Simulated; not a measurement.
# CdSe: single points about a listed cell

How do energy, forces, pressure and gap of CdSe change under moves of single atoms, swapped elements? Each case is one self-consistent run.

Program: an electronic-structure code. Level of theory: DFT PBE, scalar-relativistic, plane waves, PAW. These are calculated values, not measurements.

### 1 The system as given

The structure is cubic, space group F-43m (No. 216). The conventional cell has a = 6.141 Å, b = 6.141 Å, c = 6.141 Å, α = 90.00°, β = 90.00°, γ = 90.00°. Cd (site symmetry -43m) is surrounded by 4 Se at 2.66 Å. Se (site symmetry -43m) has 4 Cd at 2.66 Å as nearest neighbours.

As a file:

```
Cd Se
1.0
     0.00000    3.07027    3.07027
     3.07027    0.00000    3.07027
     3.07027    3.07027    0.00000
Cd Se
1 1
Direct
  0.00000 0.00000 0.00000
  0.75000 0.75000 0.75000
```

The structure comes from the Materials Project (structure only).

### 2 One element swapped: Se → Te, first probe

Against the listed cell: Te takes all sites of Se, and lengths are scaled by 1.041 as a first guess of the size; strain xx, yy, zz, yz, xz, xy = +0.1, +0.1, +0.1, +0.0, +0.0, +0.0 %.

Input file input.yaml:

```yaml
crystal:
  lattice:
    - [0.0, 3.1992608278, 3.1992608278]
    - [3.1992608278, 0.0, 3.1992608278]
    - [3.1992608278, 3.1992608278, 0.0]
  atoms:
    - { symbol: Cd, position: [0.0, 0.0, 0.0] }
    - { symbol: Te, position: [0.75, 0.75, 0.75] }
basis:
  ecutwfc: 420
kpoints:
  mp_grid: { grid: [6, 6, 6] }
hamiltonian:
  xc: pbe
scf:
  occupations: { method: gaussian, width: 0.1 }
output:
  forces: true
  stress: true
  eigenvalues: true
```

Started as:

```
dft run input.yaml --threads 1 --pin off --max-ram 1331MiB --backend cpu --events-out ev --progress --plain --runs-dir out
```

Standard output:

```text
[... 32 lines left out ...]
SCF 1 converged in 6 iterations: F = -15235.243423 eV  dr2 = 1.38e-9
SCF converged after 6 iterations
Free energy (F): -15235.243423 eV
Harris-Foulkes:  -15235.243423 eV  (|F-HF|=1.30e-9)
Internal energy: -15235.243423 eV  (E = F + TS)
E sigma→0 (E₀):  -15235.243423 eV
Fermi energy:    8.471339 eV
--- Per-component energies (eV) ---
  E_band       = -773.642322
  E_kinetic    = 686.617053
  E_local      = -5335.092773  (includes V_loc(G=0)·N_el)
  E_nonlocal   = -276.791025
  E_hartree    = 2699.270029
  E_xc         = -301.658388
  E_vxc        = -326.646999  (∫ρ·V_xc dr)
  E_paw        = -8745.748387  (= ΣΔE_a)
  E_vpaw       = -920.270290  (= ΣTr[D̂ρ^β])
  E_aug_tail   = -0.000190  (compensation charges beyond the density's cutoff)
  E_ewald      = -3961.839741
  E_smearing   = -0.000000  (= −TS)
  E_closure    = -0.000000  (closes the sum)
  Σ components = -15235.243423   (vs F -15235.243423, Δ=0.00e0)
--- Forces (eV/Å), atoms counted from 1 ---
  atom   1  Cd    -0.00000000    -0.00000000     0.00000000
  atom   2  Te     0.00000000    -0.00000000     0.00000000
  max |Σ_I F_I| component: 9.95e-17 eV/Å
--- Stress (GPa, compression-positive) ---
        4.554276      -0.000000      -0.000000
       -0.000000       4.554276       0.000000
       -0.000000       0.000000       4.554276
  P = ⅓ Tr σ = 4.5543 GPa (45.543 kbar)
--- Band table (eV; the first three rows and the last of 16) ---
  k-point 0: bands = ["-94.1961", "-55.2594", "-55.2594", "-55.2594", "-28.0842", "-28.0842", "-28.0842", "-28.0746", "-28.0746", "-3.3794", "-0.3989", "-0.3989", "-0.3989", "-0.1084", "-0.1084", "8.0212", "8.0212", "8.0212", "8.9095", "12.6106", "12.6107", "12.6107"]
  k-point 1: bands = ["-94.1961", "-55.2594", "-55.2594", "-55.2594", "-28.0842", "-28.0841", "-28.0841", "-28.0746", "-28.0746", "-3.2705", "-0.3781", "-0.3781", "-0.3119", "-0.1098", "-0.1098", "6.2367", "7.7748", "7.7748", "9.9733", "12.7713", "12.9666", "12.9666"]
  k-point 2: bands = ["-94.1961", "-55.2594", "-55.2594", "-55.2594", "-28.0843", "-28.0839", "-28.0839", "-28.0745", "-28.0745", "-3.0522", "-0.3421", "-0.3421", "-0.1054", "-0.1054", "-0.0088", "4.2891", "7.3659", "7.3659", "10.0000", "13.2557", "13.2557", "14.3825"]
  k-point 15: bands = ["-94.1961", "-55.2595", "-55.2594", "-55.2594", "-28.0845", "-28.0838", "-28.0835", "-28.0746", "-28.0742", "-2.8151", "-0.2548", "-0.2490", "-0.1621", "-0.0951", "0.4997", "3.6199", "5.6616", "5.7455", "11.7804", "11.8028", "14.7907", "15.0735"]
```

Run time: 4 s. Hardware: 1 thread of an Arm CPU, shared host; peak memory 0.38 GiB.

### 3 Substitution of an element: Se → Te

input.yaml: that of step 2 with these lines changed.

```diff
@@ -11,3 +11,3 @@
 kpoints:
-  mp_grid: { grid: [6, 6, 6] }
+  mp_grid: { grid: [8, 8, 8] }
 hamiltonian:
@@ -15,3 +15,3 @@
 scf:
-  occupations: { method: gaussian, width: 0.1 }
+  occupations: { method: gaussian, width: 0.02 }
 output:
@@ -20 +20,2 @@
   eigenvalues: true
+  populations: true
```

Started as:

```
dft run input.yaml --threads 1 --pin off --max-ram 1331MiB --backend cpu --events-out ev --progress --plain --runs-dir out
```

Standard output:

```text
Warning: RAYON_NUM_THREADS=1 ignored (pool sized by the plan → 1); use --threads N
Engine: dft, aarch64-unknown-linux-gnu
Pseudopotentials: kind: paw
Pseudopotential: Cd, paw, valence charge 20, recommended cutoff 420 eV (normal), Cd.paw
Pseudopotential: Te, paw, valence charge 16, recommended cutoff 420 eV (normal), Te.paw
Functional definition: PBE
  parameter kappa = 0.804
  parameter beta = 0.06672455060314922
  exchange = pbe_x(kappa = kappa, mu = beta*pi^2/3)
  correlation = pbe_c(beta = beta)
Crystal: 2 atoms, lattice volume = 65.491 Å³
Basis set: ecut = 420 eV, 1243 PW (Γ), exchange–correlation on 64×64×64 points (8 copies of the dense FFT grid, shifted against one another)
Bands: 22, of which v1, the nominal top of the filled ones, is band 18 counted from 1 (17 counted from 0)
Symmetry: 24 space group operations
Space group: F-43m (ITA 216), of the structure as read, at distance tolerance 4.0e-5 Å
k-points: 29 of 512 (time reversal used)
Non-local potential: Cd, projectors of the file, l = 0: 3, l = 1: 2, l = 2: 2, l = 3: 1
Non-local potential: Te, projectors of the file, l = 0: 2, l = 1: 2, l = 2: 2, l = 3: 2
PAW form: soft (Blöchl's): semilocal exchange-correlation on the pseudo side does not see the compensation charge
PAW one-centre angular grid: Cd, 590 points (default); XC on 64 Gauss nodes
PAW one-centre angular grid: Te, 590 points (default); XC on 64 Gauss nodes
Initial density: superposition of atomic densities (neutral atoms: chi_scale 0, normalization atom), corrected by the library's trained network
Initial wavefunctions: pseudopotential atomic-orbital guess
Functional: x = pbe(κ = 0.804, μ = 0.2195149727645171), c = pbe(β = 0.06672455060314922)
SCF iter   1: F=—  HF=-15235.249634 eV  |F-HF|=—  |Δ(HF+E_count)|=         —  Δρ=1.40e-3  dr2=3.09e-3  ethr=1.77e-3  ⟨swp⟩=6.3  Hψ=3061  notcnv=0
preconditioner: auto → none  [insulator: Δε(μ)=0.872 eV  Ē_g=11.579 eV  σ=0.020 eV  W_gap=1.00  n_scr=14 (ndim 8)  ℏωp=19.5 eV  f_vac=0.179  D(μ)=0.00/eV (n_scr^D=0)  ε∞_Penn≈3.8]
SCF iter   2: F=—  HF=-15235.248959 eV  |F-HF|=—  |Δ(HF+E_count)|=   6.75e-4  Δρ=5.50e-4  dr2=2.06e-4  ethr=8.57e-6  ⟨swp⟩=2.3  Hψ=1270  notcnv=0
SCF iter   3: F=—  HF=-15235.249002 eV  |F-HF|=—  |Δ(HF+E_count)|=   4.26e-5  Δρ=2.14e-4  dr2=3.12e-5  ethr=5.71e-7  ⟨swp⟩=2.6  Hψ=1157  notcnv=0
SCF iter   4: F=—  HF=-15235.249025 eV  |F-HF|=—  |Δ(HF+E_count)|=   2.33e-5  Δρ=7.13e-5  dr2=3.11e-6  ethr=8.66e-8  ⟨swp⟩=2.0  Hψ=892  notcnv=0
SCF iter   5: F=—  HF=-15235.249034 eV  |F-HF|=—  |Δ(HF+E_count)|=   8.91e-6  Δρ=1.67e-5  dr2=1.22e-7  ethr=8.63e-9  ⟨swp⟩=2.0  Hψ=899  notcnv=0
SCF iter   6: F=-15235.249034 eV  HF=-15235.249034 eV  |F-HF|=1.55e-9  |Δ(HF+E_count)|=   4.90e-7  Δρ=2.27e-6  dr2=1.91e-9  ethr=2.78e-10  ⟨swp⟩=6.5  Hψ=2698  notcnv=0
SCF 1 converged in 6 iterations: F = -15235.249034 eV  dr2 = 1.91e-9
SCF converged after 6 iterations
Free energy (F): -15235.249034 eV
Harris-Foulkes:  -15235.249034 eV  (|F-HF|=1.55e-9)
Internal energy: -15235.249034 eV  (E = F + TS)
E sigma→0 (E₀):  -15235.249034 eV
Fermi energy:    8.463039 eV
--- Per-component energies (eV) ---
  E_band       = -773.728041
  E_kinetic    = 686.597047
  E_local      = -5334.989462  (includes V_loc(G=0)·N_el)
  E_nonlocal   = -276.808447
  E_hartree    = 2699.177268
  E_xc         = -301.658278
  E_vxc        = -326.645995  (∫ρ·V_xc dr)
  E_paw        = -8745.727231  (= ΣΔE_a)
  E_vpaw       = -920.237719  (= ΣTr[D̂ρ^β])
  E_aug_tail   = -0.000190  (compensation charges beyond the density's cutoff)
  E_ewald      = -3961.839741
  E_smearing   = -0.000000  (= −TS)
  E_closure    = -0.000000  (closes the sum)
  Σ components = -15235.249034   (vs F -15235.249034, Δ=0.00e0)
--- Forces (eV/Å), atoms counted from 1 ---
  atom   1  Cd    -0.00000000     0.00000000    -0.00000000
  atom   2  Te     0.00000000    -0.00000000     0.00000000
  max |Σ_I F_I| component: 1.13e-16 eV/Å
--- Stress (GPa, compression-positive) ---
        4.533870       0.000000      -0.000000
        0.000000       4.533870       0.000000
       -0.000000       0.000000       4.533870
  P = ⅓ Tr σ = 4.5339 GPa (45.339 kbar)
--- Band table (eV; the first three rows and the last of 29) ---
  k-point 0: bands = ["-94.1954", "-55.2585", "-55.2585", "-55.2585", "-28.0913", "-28.0913", "-28.0913", "-28.0818", "-28.0818", "-3.3832", "-0.3983", "-0.3983", "-0.3983", "-0.1074", "-0.1074", "8.0179", "8.0179", "8.0179", "8.9077", "12.6098", "12.6098", "12.6098"]
  k-point 1: bands = ["-94.1954", "-55.2586", "-55.2586", "-55.2586", "-28.0914", "-28.0913", "-28.0913", "-28.0818", "-28.0818", "-3.3195", "-0.3859", "-0.3859", "-0.3510", "-0.1085", "-0.1085", "6.7716", "7.8692", "7.8692", "9.7709", "12.6118", "12.8331", "12.8331"]
  k-point 2: bands = ["-94.1954", "-55.2586", "-55.2586", "-55.2586", "-28.0914", "-28.0912", "-28.0912", "-28.0817", "-28.0817", "-3.1649", "-0.3583", "-0.3583", "-0.1883", "-0.1081", "-0.1081", "5.1949", "7.5563", "7.5563", "10.0763", "13.1841", "13.1841", "13.4573"]
  k-point 28: bands = ["-94.1954", "-55.2586", "-55.2586", "-55.2586", "-28.0914", "-28.0913", "-28.0906", "-28.0818", "-28.0814", "-2.8192", "-0.2586", "-0.2575", "-0.1400", "-0.1090", "0.5226", "3.6529", "5.5446", "5.6597", "12.4090", "12.6940", "13.6341", "14.3151"]
--- Löwdin populations: 2 sites ---
  site symbol       q [e]
     0     Cd     18.8446
     1     Te     16.9327
  spilling = 0.006187 (of n_electrons = 36.000000)
```

Run time: 8.1 s. Hardware: 1 thread of an Arm CPU, shared host; peak memory 0.4 GiB.

By site:

| atom | Löwdin electrons |
| --- | --- |
| Cd1 | 18.84 |
| Te2 | 16.93 |

The Löwdin counts miss 0.22 of the 36 electrons, which the atomic orbitals do not span, so they are no charges.

### 4 A single atom displaced

Against the listed cell: atom 1 (Cd) moved by 0.22 Å.

Input file input.yaml:

```yaml
crystal:
  lattice:
    - [0.0, 3.0702711986, 3.0702711986]
    - [3.0702711986, 0.0, 3.0702711986]
    - [3.0702711986, 3.0702711986, 0.0]
  atoms:
    - { symbol: Cd, position: [-0.0213140781, -0.0397489316, 0.0576594016] }
    - { symbol: Se, position: [0.75, 0.75, 0.75] }
basis:
  ecutwfc: 420
kpoints:
  mp_grid: { grid: [10, 10, 10] }
hamiltonian:
  xc: pbe
scf:
  occupations: { method: gaussian, width: 0.05 }
output:
  forces: true
  stress: true
  eigenvalues: true
  populations: true
```

Started as:

```
dft run input.yaml --threads 1 --pin off --max-ram 1331MiB --backend cpu --events-out ev --progress --plain --runs-dir out
```

Standard output:

```text
Warning: RAYON_NUM_THREADS=1 ignored (pool sized by the plan → 1); use --threads N
[... 3 set-up lines as earlier in the session ...]
Pseudopotential: Se, paw, valence charge 16, recommended cutoff 420 eV (normal), Se.paw
[... 5 set-up lines as earlier in the session ...]
Crystal: 2 atoms, lattice volume = 57.884 Å³
Basis set: ecut = 420 eV, 1139 PW (Γ), exchange–correlation on 60×60×60 points (8 copies of the dense FFT grid, shifted against one another)
Bands: 22, of which v1, the nominal top of the filled ones, is band 18 counted from 1 (17 counted from 0)
Symmetry: 1 space group operations
Space group: P1 (ITA 1), of the structure as read, at distance tolerance 3.9e-5 Å
k-points: 504 of 1000 (time reversal used)
[... 1 set-up line as earlier in the session ...]
Non-local potential: Se, projectors of the file, l = 0: 2, l = 1: 2, l = 2: 3, l = 3: 1
[... 2 set-up lines as earlier in the session ...]
PAW one-centre angular grid: Se, 590 points (default); XC on 64 Gauss nodes
[... 3 set-up lines as earlier in the session ...]
SCF iter   1: F=—  HF=-13724.653434 eV  |F-HF|=—  |Δ(HF+E_count)|=         —  Δρ=1.14e-3  dr2=1.51e-3  ethr=1.77e-3  ⟨swp⟩=5.9  Hψ=48067  notcnv=0
preconditioner: auto → none  [insulator: Δε(μ)=0.515 eV  Ē_g=12.069 eV  σ=0.050 eV  W_gap=1.00  n_scr=14 (ndim 8)  ℏωp=20.7 eV  f_vac=0.211  D(μ)=0.00/eV (n_scr^D=0)  ε∞_Penn≈3.9]
SCF iter   2: F=—  HF=-13724.653830 eV  |F-HF|=—  |Δ(HF+E_count)|=   3.97e-4  Δρ=4.29e-4  dr2=9.04e-5  ethr=4.19e-6  ⟨swp⟩=2.0  Hψ=19809  notcnv=0
SCF iter   3: F=—  HF=-13724.653867 eV  |F-HF|=—  |Δ(HF+E_count)|=   3.62e-5  Δρ=1.76e-4  dr2=1.55e-5  ethr=2.51e-7  ⟨swp⟩=2.0  Hψ=18758  notcnv=0
SCF iter   4: F=—  HF=-13724.653890 eV  |F-HF|=—  |Δ(HF+E_count)|=   2.34e-5  Δρ=7.93e-5  dr2=3.37e-6  ethr=4.30e-8  ⟨swp⟩=2.0  Hψ=15255  notcnv=0
SCF iter   5: F=—  HF=-13724.653898 eV  |F-HF|=—  |Δ(HF+E_count)|=   7.51e-6  Δρ=2.21e-5  dr2=2.60e-7  ethr=9.35e-9  ⟨swp⟩=2.0  Hψ=15624  notcnv=0
SCF iter   6: F=-13724.653898 eV  HF=-13724.653898 eV  |F-HF|=1.76e-8  |Δ(HF+E_count)|=   5.49e-7  Δρ=3.32e-6  dr2=6.01e-9  ethr=2.78e-10  ⟨swp⟩=5.0  Hψ=46158  notcnv=0
SCF 1 converged in 6 iterations: F = -13724.653898 eV  dr2 = 6.01e-9
SCF converged after 6 iterations
Free energy (F): -13724.653898 eV
Harris-Foulkes:  -13724.653898 eV  (|F-HF|=1.76e-8)
Internal energy: -13724.653898 eV  (E = F + TS)
E sigma→0 (E₀):  -13724.653898 eV
Fermi energy:    7.408888 eV
--- Per-component energies (eV) ---
  E_band       = -903.370763
  E_kinetic    = 623.735302
  E_local      = -6459.709078  (includes V_loc(G=0)·N_el)
  E_nonlocal   = -562.360819
  E_hartree    = 3067.978554
  E_xc         = -280.997908
  E_vxc        = -319.856097  (∫ρ·V_xc dr)
  E_paw        = -5994.616995  (= ΣΔE_a)
  E_vpaw       = -321.136709  (= ΣTr[D̂ρ^β])
  E_aug_tail   = -0.000589  (compensation charges beyond the density's cutoff)
  E_ewald      = -4118.682366
  E_smearing   = -0.000000  (= −TS)
  E_closure    = -0.000000  (closes the sum)
  Σ components = -13724.653898   (vs F -13724.653898, Δ=0.00e0)
--- Forces (eV/Å), atoms counted from 1 ---
  atom   1  Cd    -0.63971861    -0.74072522     0.97860803
  atom   2  Se     0.63973804     0.74075157    -0.97864888
  max |Σ_I F_I| component: 4.08e-5 eV/Å
--- Stress (GPa, compression-positive) ---
        2.706085       3.524244      -2.498074
        3.524244       2.465788      -1.987616
       -2.498074      -1.987616       1.966510
  P = ⅓ Tr σ = 2.3795 GPa (23.795 kbar)
--- Band table (eV; the first three rows and the last of 504) ---
  k-point 0: bands = ["-94.5629", "-55.6387", "-55.6310", "-55.6270", "-39.5445", "-39.5359", "-39.5224", "-39.4989", "-39.4977", "-5.4313", "-0.9421", "-0.8053", "-0.7279", "-0.4798", "-0.4703", "6.8527", "7.1261", "7.1443", "7.6734", "12.9581", "12.9792", "13.2923"]
  k-point 1: bands = ["-94.5629", "-55.6388", "-55.6310", "-55.6270", "-39.5445", "-39.5359", "-39.5224", "-39.4989", "-39.4977", "-5.3948", "-0.9159", "-0.7855", "-0.7133", "-0.4830", "-0.4735", "5.9808", "7.0166", "7.0614", "8.4344", "13.0349", "13.1181", "13.2143"]
  k-point 2: bands = ["-94.5629", "-55.6388", "-55.6310", "-55.6270", "-39.5445", "-39.5359", "-39.5224", "-39.4989", "-39.4976", "-5.2980", "-0.8324", "-0.7306", "-0.6745", "-0.4891", "-0.4808", "4.7906", "6.7541", "6.8585", "9.2375", "12.9913", "13.3979", "13.5892"]
  k-point 503: bands = ["-94.5629", "-55.6388", "-55.6311", "-55.6272", "-39.5445", "-39.5360", "-39.5224", "-39.4988", "-39.4976", "-5.0735", "-0.8039", "-0.7123", "-0.4790", "-0.4318", "-0.1914", "2.8395", "6.1072", "6.6411", "9.4669", "13.0047", "14.1044", "14.3690"]
--- Löwdin populations: 2 sites ---
  site symbol       q [e]
     0     Cd     18.7772
     1     Se     17.0341
  spilling = 0.005241 (of n_electrons = 36.000000)
```

Run time: 100 s. Hardware: 1 thread of an Arm CPU, shared host; peak memory 0.85 GiB.

Per atom:

```csv
atom,Löwdin electrons
Cd1,18.78
Se2,17.03
```

The Löwdin counts miss 0.19 of the 36 electrons, which the atomic orbitals do not span, so they are no charges.

### 5 One atom moved

What differs from the listed cell: atom 2 (Se) moved by 0.04 Å.

input.yaml: that of step 4 with these lines changed.

```diff
@@ -6,4 +6,4 @@
   atoms:
-    - { symbol: Cd, position: [-0.0213140781, -0.0397489316, 0.0576594016] }
-    - { symbol: Se, position: [0.75, 0.75, 0.75] }
+    - { symbol: Cd, position: [0.0, 0.0, 0.0] }
+    - { symbol: Se, position: [0.7573283429, 0.7573283429, 0.7426716571] }
 basis:
@@ -20,2 +20 @@
   eigenvalues: true
-  populations: true
```

Started as:

```
dft run input.yaml --threads 1 --pin off --max-ram 1331MiB --backend cpu --events-out ev --progress --plain --runs-dir out
```

Standard output:

```text
Warning: RAYON_NUM_THREADS=1 ignored (pool sized by the plan → 1); use --threads N
[... 9 set-up lines as earlier in the session ...]
Crystal: 2 atoms, lattice volume = 57.884 Å³
Basis set: ecut = 420 eV, 1139 PW (Γ), exchange–correlation on 60×60×60 points (8 copies of the dense FFT grid, shifted against one another)
Bands: 22, of which v1, the nominal top of the filled ones, is band 18 counted from 1 (17 counted from 0)
Symmetry: 4 space group operations
Space group: Imm2 (ITA 44), of the structure as read, at distance tolerance 3.9e-5 Å
k-points: 171 of 1000 (time reversal used)
[... 8 set-up lines as earlier in the session ...]
SCF iter   1: F=—  HF=-13724.785565 eV  |F-HF|=—  |Δ(HF+E_count)|=         —  Δρ=1.07e-3  dr2=1.41e-3  ethr=1.77e-3  ⟨swp⟩=5.9  Hψ=16179  notcnv=0
preconditioner: auto → none  [insulator: Δε(μ)=0.515 eV  Ē_g=12.030 eV  σ=0.050 eV  W_gap=1.00  n_scr=14 (ndim 8)  ℏωp=20.7 eV  f_vac=0.213  D(μ)=0.00/eV (n_scr^D=0)  ε∞_Penn≈4.0]
SCF iter   2: F=—  HF=-13724.785976 eV  |F-HF|=—  |Δ(HF+E_count)|=   4.11e-4  Δρ=3.96e-4  dr2=7.61e-5  ethr=3.91e-6  ⟨swp⟩=2.0  Hψ=6673  notcnv=0
SCF iter   3: F=—  HF=-13724.786013 eV  |F-HF|=—  |Δ(HF+E_count)|=   3.72e-5  Δρ=1.64e-4  dr2=1.53e-5  ethr=2.11e-7  ⟨swp⟩=2.0  Hψ=6452  notcnv=0
SCF iter   4: F=—  HF=-13724.786038 eV  |F-HF|=—  |Δ(HF+E_count)|=   2.48e-5  Δρ=7.63e-5  dr2=3.86e-6  ethr=4.25e-8  ⟨swp⟩=2.0  Hψ=5177  notcnv=0
SCF iter   5: F=—  HF=-13724.786047 eV  |F-HF|=—  |Δ(HF+E_count)|=   8.61e-6  Δρ=2.06e-5  dr2=2.39e-7  ethr=1.07e-8  ⟨swp⟩=2.0  Hψ=5301  notcnv=0
SCF iter   6: F=-13724.786047 eV  HF=-13724.786047 eV  |F-HF|=1.67e-8  |Δ(HF+E_count)|=   5.98e-7  Δρ=3.64e-6  dr2=7.15e-9  ethr=2.78e-10  ⟨swp⟩=5.3  Hψ=15744  notcnv=0
SCF 1 converged in 6 iterations: F = -13724.786047 eV  dr2 = 7.15e-9
SCF converged after 6 iterations
Free energy (F): -13724.786047 eV
Harris-Foulkes:  -13724.786047 eV  (|F-HF|=1.67e-8)
Internal energy: -13724.786047 eV  (E = F + TS)
E sigma→0 (E₀):  -13724.786047 eV
Fermi energy:    7.358479 eV
--- Per-component energies (eV) ---
  E_band       = -902.254976
  E_kinetic    = 623.377209
  E_local      = -6442.385527  (includes V_loc(G=0)·N_el)
  E_nonlocal   = -562.254352
  E_hartree    = 3060.018508
  E_xc         = -280.850510
  E_vxc        = -319.661848  (∫ρ·V_xc dr)
  E_paw        = -5994.741818  (= ΣΔE_a)
  E_vpaw       = -321.365092  (= ΣTr[D̂ρ^β])
  E_aug_tail   = -0.000606  (compensation charges beyond the density's cutoff)
  E_ewald      = -4127.948951
  E_smearing   = -0.000000  (= −TS)
  E_closure    = -0.000000  (closes the sum)
  Σ components = -13724.786047   (vs F -13724.786047, Δ=0.00e0)
--- Forces (eV/Å), atoms counted from 1 ---
  atom   1  Cd    -0.00000000     0.00000000     0.20191348
  atom   2  Se     0.00000000     0.00000000    -0.20192680
  max |Σ_I F_I| component: 1.33e-5 eV/Å
--- Stress (GPa, compression-positive) ---
        1.336969       0.726659      -0.000000
        0.726659       1.336969       0.000000
        0.000000       0.000000       1.293283
  P = ⅓ Tr σ = 1.3224 GPa (13.224 kbar)
--- Band table (eV; the first three rows and the last of 171) ---
  k-point 0: bands = ["-94.5039", "-55.5733", "-55.5728", "-55.5722", "-39.5303", "-39.5295", "-39.5232", "-39.5223", "-39.5200", "-5.3675", "-0.7906", "-0.7661", "-0.7429", "-0.4218", "-0.4212", "7.0418", "7.0713", "7.0937", "7.6232", "12.9913", "13.0119", "13.0417"]
  k-point 1: bands = ["-94.5039", "-55.5733", "-55.5728", "-55.5723", "-39.5303", "-39.5295", "-39.5232", "-39.5223", "-39.5200", "-5.3343", "-0.7714", "-0.7441", "-0.7326", "-0.4226", "-0.4222", "6.1481", "6.9789", "7.0172", "8.4076", "12.8578", "13.1176", "13.1673"]
  k-point 2: bands = ["-94.5039", "-55.5733", "-55.5728", "-55.5723", "-39.5303", "-39.5295", "-39.5232", "-39.5222", "-39.5200", "-5.2466", "-0.7362", "-0.7074", "-0.6535", "-0.4229", "-0.4221", "4.9995", "6.7743", "6.8293", "9.1365", "12.8118", "13.3738", "13.4700"]
  k-point 170: bands = ["-94.5039", "-55.5734", "-55.5730", "-55.5724", "-39.5302", "-39.5296", "-39.5232", "-39.5222", "-39.5201", "-4.9093", "-0.5842", "-0.5511", "-0.5024", "-0.3681", "-0.0865", "3.1283", "5.3004", "5.3324", "10.2583", "10.8208", "16.0247", "17.0494"]
```

Wall time 29 s (1 thread of an Arm CPU, shared host); peak memory 0.54 GiB.

Sizes of the forces (eV/Å): Cd1 0.20, Se2 0.20.

### 6 Summary of results

| step | case | energy (meV/atom) | pressure (GPa) | largest force (eV/Å) | gap on the mesh (eV) |
| --- | --- | --- | --- | --- | --- |
| 3 | substitution of an element: Se → Te | n/a | 4.5 | 0.00 | 0.89 |
| 4 | a single atom displaced | +0.0 | 2.4 | 1.38 | 0.53 |
| 5 | one atom moved | -66.1 | 1.3 | 0.20 | 0.53 |

Energies are counted from step 4, with the smearing taken to zero. Other atoms or functionals have another zero of energy (n/a). 

Among the distorted cells of the listed formula and level the largest force, 1.38 eV/Å, comes in step 4, shared by 2 atoms. The gap stays near 0.53 eV. Spin-orbit coupling is left out, which matters for the bands of Te.

The gaps are Kohn-Sham values of a semilocal functional, not quasiparticle or optical gaps. Such gaps usually fall short of the measured ones; spin-orbit coupling, left out here, narrows gaps with Te, so the two errors partly cancel.
